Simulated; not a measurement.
Molecular dynamics of RbBe$_{2}$BO$_{3}$F$_{2}$

Input:

```yaml
accuracy: low
crystal:
  lattice:
    - [-4.616726, -2.665468, 7.041634]
    - [4.616726, -2.665468, 7.041634]
    - [0.0, 5.330936, 7.041634]
  atoms:
    - { symbol: Rb, position: [0.0, 0.0, 0.0] }
    - { symbol: Be, position: [0.194444, 0.194444, 0.194444] }
    - { symbol: Be, position: [0.805556, 0.805556, 0.805556] }
    - { symbol: B, position: [0.5, 0.5, 0.5] }
    - { symbol: O, position: [0.5, 0.654374, 0.345626] }
    - { symbol: O, position: [0.654374, 0.345626, 0.5] }
    - { symbol: O, position: [0.345626, 0.5, 0.654374] }
    - { symbol: F, position: [0.270062, 0.270062, 0.270062] }
    - { symbol: F, position: [0.729938, 0.729938, 0.729938] }
    - { symbol: Rb, position: [0.5, 0.5, 0.0] }
    - { symbol: Be, position: [0.694444, 0.694444, 0.194444] }
    - { symbol: Be, position: [0.305556, 0.305556, 0.805556] }
    - { symbol: B, position: [0.0, 0.0, 0.5] }
    - { symbol: O, position: [0.0, 0.154374, 0.345626] }
    - { symbol: O, position: [0.154374, 0.845626, 0.5] }
    - { symbol: O, position: [0.845626, 0.0, 0.654374] }
    - { symbol: F, position: [0.770062, 0.770062, 0.270062] }
    - { symbol: F, position: [0.229938, 0.229938, 0.729938] }
    - { symbol: Rb, position: [0.5, 0.0, 0.5] }
    - { symbol: Be, position: [0.694444, 0.194444, 0.694444] }
    - { symbol: Be, position: [0.305556, 0.805556, 0.305556] }
    - { symbol: B, position: [0.0, 0.5, 0.0] }
    - { symbol: O, position: [0.0, 0.654374, 0.845626] }
    - { symbol: O, position: [0.154374, 0.345626, 0.0] }
    - { symbol: O, position: [0.845626, 0.5, 0.154374] }
    - { symbol: F, position: [0.770062, 0.270062, 0.770062] }
    - { symbol: F, position: [0.229938, 0.729938, 0.229938] }
    - { symbol: Rb, position: [0.0, 0.5, 0.5] }
    - { symbol: Be, position: [0.194444, 0.694444, 0.694444] }
    - { symbol: Be, position: [0.805556, 0.305556, 0.305556] }
    - { symbol: B, position: [0.5, 0.0, 0.0] }
    - { symbol: O, position: [0.5, 0.154374, 0.845626] }
    - { symbol: O, position: [0.654374, 0.845626, 0.0] }
    - { symbol: O, position: [0.345626, 0.0, 0.154374] }
    - { symbol: F, position: [0.270062, 0.770062, 0.770062] }
    - { symbol: F, position: [0.729938, 0.229938, 0.229938] }
basis:
  ecutwfc: 420.0
kpoints:
  mp_grid: { grid: [2, 2, 2] }
hamiltonian:
  xc: pbesol
scf:
  occupations: { method: fermi_dirac, width: 0.36 }
  lower_state_search: "off"
md:
  timestep: 0.75
  n_steps: 80
  ensemble: nvt_langevin
  temperature: 4200.0
  initial_velocities: maxwell_boltzmann
  seed: 836458
  friction: 0.02
```

Run as:

```bash
$ dft run input.yaml --threads 2 --pin off --max-ram 5120MiB --backend cpu --events-out ev --progress --plain --runs-dir out
```

It starts from an unrelaxed structure (largest force component 1.10 eV/Å).

Output, in part (one step line in 2):

```
md step     0: t =     0.00 fs  T =  4083.3 K  F+E_penalty+E_count = -27383.17274968 eV  E_kin = 19.001220 eV  (8 SCF iters)
md step     2: t =     1.50 fs  T =  4362.1 K  F+E_penalty+E_count = -27382.35503498 eV  E_kin = 20.298212 eV  (9 SCF iters)
md step     4: t =     3.00 fs  T =  3882.9 K  F+E_penalty+E_count = -27380.12079694 eV  E_kin = 18.068736 eV  (9 SCF iters)
md step     6: t =     4.50 fs  T =  3406.3 K  F+E_penalty+E_count = -27377.18068459 eV  E_kin = 15.850591 eV  (7 SCF iters)
md step     8: t =     6.00 fs  T =  2717.8 K  F+E_penalty+E_count = -27374.69884941 eV  E_kin = 12.646669 eV  (7 SCF iters)
md step    10: t =     7.50 fs  T =  2504.8 K  F+E_penalty+E_count = -27373.24829270 eV  E_kin = 11.655600 eV  (9 SCF iters)
md step    12: t =     9.00 fs  T =  2396.4 K  F+E_penalty+E_count = -27372.63454445 eV  E_kin = 11.151333 eV  (7 SCF iters)
md step    14: t =    10.50 fs  T =  2501.5 K  F+E_penalty+E_count = -27372.57849752 eV  E_kin = 11.640182 eV  (7 SCF iters)
md step    16: t =    12.00 fs  T =  2549.1 K  F+E_penalty+E_count = -27372.85502260 eV  E_kin = 11.862102 eV  (7 SCF iters)
md step    18: t =    13.50 fs  T =  3052.2 K  F+E_penalty+E_count = -27373.15290683 eV  E_kin = 14.203167 eV  (7 SCF iters)
md step    20: t =    15.00 fs  T =  3140.6 K  F+E_penalty+E_count = -27373.14714023 eV  E_kin = 14.614389 eV  (9 SCF iters)
md step    22: t =    16.50 fs  T =  3403.0 K  F+E_penalty+E_count = -27372.80914665 eV  E_kin = 15.835166 eV  (6 SCF iters)
md step    24: t =    18.00 fs  T =  3248.3 K  F+E_penalty+E_count = -27372.36758074 eV  E_kin = 15.115725 eV  (7 SCF iters)
md step    26: t =    19.50 fs  T =  3229.3 K  F+E_penalty+E_count = -27372.26010161 eV  E_kin = 15.027280 eV  (7 SCF iters)
md step    28: t =    21.00 fs  T =  3573.0 K  F+E_penalty+E_count = -27372.66284174 eV  E_kin = 16.626431 eV  (7 SCF iters)
md step    30: t =    22.50 fs  T =  3673.6 K  F+E_penalty+E_count = -27372.92592285 eV  E_kin = 17.094557 eV  (9 SCF iters)
md step    32: t =    24.00 fs  T =  3653.9 K  F+E_penalty+E_count = -27372.47217327 eV  E_kin = 17.002737 eV  (7 SCF iters)
md step    34: t =    25.50 fs  T =  3572.4 K  F+E_penalty+E_count = -27371.62361616 eV  E_kin = 16.623532 eV  (7 SCF iters)
md step    36: t =    27.00 fs  T =  3548.3 K  F+E_penalty+E_count = -27370.80301923 eV  E_kin = 16.511522 eV  (7 SCF iters)
md step    38: t =    28.50 fs  T =  3759.1 K  F+E_penalty+E_count = -27370.12538788 eV  E_kin = 17.492450 eV  (7 SCF iters)
md step    40: t =    30.00 fs  T =  3363.7 K  F+E_penalty+E_count = -27369.24410489 eV  E_kin = 15.652638 eV  (9 SCF iters)
md step    42: t =    31.50 fs  T =  3158.9 K  F+E_penalty+E_count = -27368.27276902 eV  E_kin = 14.699497 eV  (7 SCF iters)
md step    44: t =    33.00 fs  T =  3143.8 K  F+E_penalty+E_count = -27367.10768768 eV  E_kin = 14.629230 eV  (7 SCF iters)
md step    46: t =    34.50 fs  T =  2892.2 K  F+E_penalty+E_count = -27366.20753006 eV  E_kin = 13.458453 eV  (7 SCF iters)
md step    48: t =    36.00 fs  T =  2887.5 K  F+E_penalty+E_count = -27365.89639041 eV  E_kin = 13.436404 eV  (8 SCF iters)
md step    50: t =    37.50 fs  T =  2912.4 K  F+E_penalty+E_count = -27366.10299028 eV  E_kin = 13.552438 eV  (9 SCF iters)
md step    52: t =    39.00 fs  T =  2668.7 K  F+E_penalty+E_count = -27366.60118829 eV  E_kin = 12.418202 eV  (7 SCF iters)
md step    54: t =    40.50 fs  T =  3115.9 K  F+E_penalty+E_count = -27367.16712432 eV  E_kin = 14.499599 eV  (7 SCF iters)
md step    56: t =    42.00 fs  T =  2924.1 K  F+E_penalty+E_count = -27367.43381851 eV  E_kin = 13.607067 eV  (7 SCF iters)
md step    58: t =    43.50 fs  T =  2837.0 K  F+E_penalty+E_count = -27367.51897182 eV  E_kin = 13.201379 eV  (7 SCF iters)
md step    60: t =    45.00 fs  T =  2889.6 K  F+E_penalty+E_count = -27367.42982672 eV  E_kin = 13.446223 eV  (9 SCF iters)
md step    62: t =    46.50 fs  T =  2957.5 K  F+E_penalty+E_count = -27367.69274708 eV  E_kin = 13.762254 eV  (7 SCF iters)
md step    64: t =    48.00 fs  T =  3498.2 K  F+E_penalty+E_count = -27368.91661758 eV  E_kin = 16.278272 eV  (7 SCF iters)
md step    66: t =    49.50 fs  T =  3868.9 K  F+E_penalty+E_count = -27370.51938957 eV  E_kin = 18.003452 eV  (7 SCF iters)
md step    68: t =    51.00 fs  T =  4333.8 K  F+E_penalty+E_count = -27371.60978522 eV  E_kin = 20.166811 eV  (7 SCF iters)
md step    70: t =    52.50 fs  T =  4737.5 K  F+E_penalty+E_count = -27371.65153967 eV  E_kin = 22.045249 eV  (9 SCF iters)
md step    72: t =    54.00 fs  T =  4622.7 K  F+E_penalty+E_count = -27370.77142990 eV  E_kin = 21.510950 eV  (7 SCF iters)
md step    74: t =    55.50 fs  T =  4261.2 K  F+E_penalty+E_count = -27369.77570545 eV  E_kin = 19.829086 eV  (7 SCF iters)
md step    76: t =    57.00 fs  T =  4040.4 K  F+E_penalty+E_count = -27369.44432600 eV  E_kin = 18.801261 eV  (7 SCF iters)
md step    78: t =    58.50 fs  T =  3777.3 K  F+E_penalty+E_count = -27369.37875682 eV  E_kin = 17.577103 eV  (7 SCF iters)
md step    80: t =    60.00 fs  T =  3749.7 K  F+E_penalty+E_count = -27369.22024245 eV  E_kin = 17.448628 eV  (10 SCF iters)
```

All steps were run. The mean temperature of the second half is 18 % below the set value. A run of 0.06 ps of so small a system gives no equilibrium averages. Limits of this set-up: low accuracy level.

Mean squared displacements from the first frame to the last, about the centre of mass: Rb 0.28 Å², Be 0.18 Å², B 0.09 Å², O 0.17 Å², F 0.50 Å².

Last frame:

```xyz
36
Lattice="-4.6167 -2.6655 7.0416 4.6167 -2.6655 7.0416 0.0000 5.3309 7.0416" Properties=species:S:1:pos:R:3
Rb 0.229 -0.051 -0.368
Be 0.299 -0.161 4.273
Be -0.083 -0.166 16.669
B 0.307 0.102 10.493
O 0.854 -0.978 10.798
O -1.393 -0.070 10.312
O 0.539 1.418 10.638
F 0.292 -0.816 5.601
F 0.463 -0.063 15.269
Rb 0.292 -2.900 7.057
Be -0.062 -2.621 10.865
Be -0.451 2.496 9.523
B 0.255 2.607 3.419
O 0.698 1.364 3.778
O 3.269 -0.090 10.636
O -3.991 1.337 10.638
F 0.402 -2.867 12.480
F -0.159 2.630 8.220
Rb -1.987 1.236 7.308
Be -2.562 1.353 10.966
Be 2.181 -1.310 9.914
B 2.279 -1.316 3.364
O 2.925 2.656 9.995
O 0.821 -1.377 3.145
O -1.891 -2.941 10.990
F -1.906 1.355 12.383
F 2.130 -0.793 8.306
Rb 1.517 1.133 6.850
Be 2.747 1.448 10.959
Be -1.854 -1.899 10.032
B -2.624 -1.259 3.313
O -1.961 2.672 10.027
O 0.523 -3.905 10.324
O -1.764 -0.188 3.420
F 2.500 1.578 12.471
F -2.137 -2.826 8.705
```

Run time: 9.6 min on 2 threads of AMD EPYC 9R45 (Zen 5), on a shared host, peak memory 1.8 GiB.
